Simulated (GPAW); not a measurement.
Runs of GPAW 26.7.0 on Zr2BN. It takes space group R-3m (No. 166, trigonal). Conventional cell: a = 3.336 Å, b = 3.336 Å, c = 16.606 Å, α = 90.00°, β = 90.00°, γ = 120.00°. Zr (site symmetry 3m) is surrounded by 3 N at 2.35 Å and 3 B at 2.40 Å. N (site symmetry -3m) is surrounded by 6 Zr at 2.35 Å. Around B (site symmetry -3m) lie 6 Zr at 2.40 Å. The cell comes from a database or a generator and needn't be the stable form of this composition.

```tsv
task	level	potentials or basis	k mesh	cutoff (eV)	maxiter	band path	band points	convergence	mesh quality	gap on the mesh (eV)	pressure (GPa)	largest force (eV/Å)
band structure	LDA	the program's PAW data sets (release 1.2.1) made for this functional, pw	6 × 6 × 6	800	150	GLB1,BZGX,QFP1Z,LP	80	-	coarse	-	-10.6	0.34
band structure	PBEsol	PAW data sets generated in the run's folder for this functional, pw	6 × 6 × 6	800	150	GLB1,BZGX,QFP1Z,LP	80	-	coarse	-	-6.2	0.30
single point	LDA	the program's PAW data sets (release 1.2.1) made for this functional, pw	8 × 8 × 8	600	120	-	-	default	not flagged	none	(b)	(a)
single point	PBEsol	PAW data sets generated in the run's folder for this functional, pw	9 × 9 × 9	800	150	-	-	-	not flagged	none	-6.3	0.30
```

Alike in all rows: no spin polarisation; cell as given; smearing fermi-dirac 0.05 eV.

Q: Fill in the values left out.

A: (a) 0.32; (b) -13.3.

Caveats: some runs use coarse meshes; the cutoff is short for stress and forces, so pressures can be off by a GPa or more (some runs).

A k mesh can miss the band edges, and the runs leave out spin-orbit coupling on Zr.

A gap of «none» marks a metal or a gap under the smearing width.

Not every run made on this cell is shown here.

Wall times with 4 atoms in the input: LDA single point, 2.4 min; PBEsol band structure, 5.4 min; PBEsol single point, 5.6 min; LDA band structure, 5.6 min. They ran on one thread of Arm Neoverse V1 or Arm Neoverse V2. The times give a sense of scale, and aren't a controlled comparison. The hosts were shared with other jobs, which can slow a run.
